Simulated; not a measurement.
**The series with 87 electrons, Fr to Am⁸⁺**

An exercise on one series of results from a longer session: the logs are not shown, and one member is left open.

The numbers are computed with a radial shooting solver on a logarithmic mesh, Libxc functionals (scalar-relativistic Kohn-Sham, r2SCAN, spin-unpolarised, spherical densities, finite nucleus), except any that are marked as measured or tabulated.

## The atom as given

```
electrons     : 87
ions          : Fr, Ra⁺, Ac²⁺, Th³⁺, Pa⁴⁺, U⁵⁺, Np⁶⁺, Pu⁷⁺, Am⁸⁺
configuration : NIST ground configuration of each
```

The first run:

Settings of this run:

```text
Z 87
configuration [Rn] 7s1
relativity scalar-relativistic
functional r2scan,r2scan
spin unpolarised
nucleus finite rms 5.6951 fm
c 137.035999084
```

Launch:

```
$ python run_ks.py task.json out
```

All runs below come from this command, one after another.

Steps of the session up to this table: Fr, [Rn] 7s1; Ra⁺, [Rn] 7s1; Ac²⁺, [Rn] 7s1; Th³⁺, [Rn] 5f1; Pa⁴⁺, [Rn] 5f1; U⁵⁺, [Rn] 5f1; Np⁶⁺, [Rn] 5f1; Pu⁷⁺, [Hg] 5f3 6p4; Am⁸⁺, [Hg] 5f3 6p4.

One of the session's tables, all rows but one given; the rest of the session is left out.

| ion | E (hartree) | ε(5p) (eV) | ε(5d) (eV) | ε(6s) (eV) | ε(6p) (eV) |
| --- | --- | --- | --- | --- | --- |
| Fr | -24251.3047 | -146.88 | -59.082 | -29.408 | -12.816 |
| Ra⁺ | -24965.7361 | -168.82 | -76.463 | -41.611 | -22.809 |
| Ac²⁺ | -25693.9183 | -192.93 | -95.920 | -55.566 | -34.457 |
| Th³⁺ | ? | ? | ? | ? | ? |
| Pa⁴⁺ | -27191.3742 | -238.62 | -132.41 | -82.272 | -57.227 |
| U⁵⁺ | -27960.4524 | -267.17 | -156.08 | -99.885 | -72.289 |
| Np⁶⁺ | -28744.8986 | -297.36 | -181.27 | -118.75 | -88.474 |
| Pu⁷⁺ | -29541.4970 | -321.00 | -200.66 | -134.70 | -102.55 |
| Am⁸⁺ | -30354.5455 | -353.47 | -227.98 | -155.48 | -120.48 |

Estimate the missing values for Th³⁺.

The run gave: E (hartree): -26435.3172; ε(5p) (eV): -211.86; ε(5d) (eV): -110.42; ε(6s) (eV): -66.002; ε(6p) (eV): -43.387. In the column «E (hartree)» it lies between Pa⁴⁺ (-27191.3742) and Ac²⁺ (-25693.9183).

**Reading.** From Fr to Am⁸⁺ the 6p level deepens by a factor 9.40 and shrinks by a factor 1.51. The order of these tabulated levels, which need not hold every outer shell, does not change along the series.

Time and hardware: 9 timed runs behind this took 0.14 to 2.6 s of wall time each (median 0.15 s), on one thread of Arm Neoverse V2. The hosts were shared with other jobs.
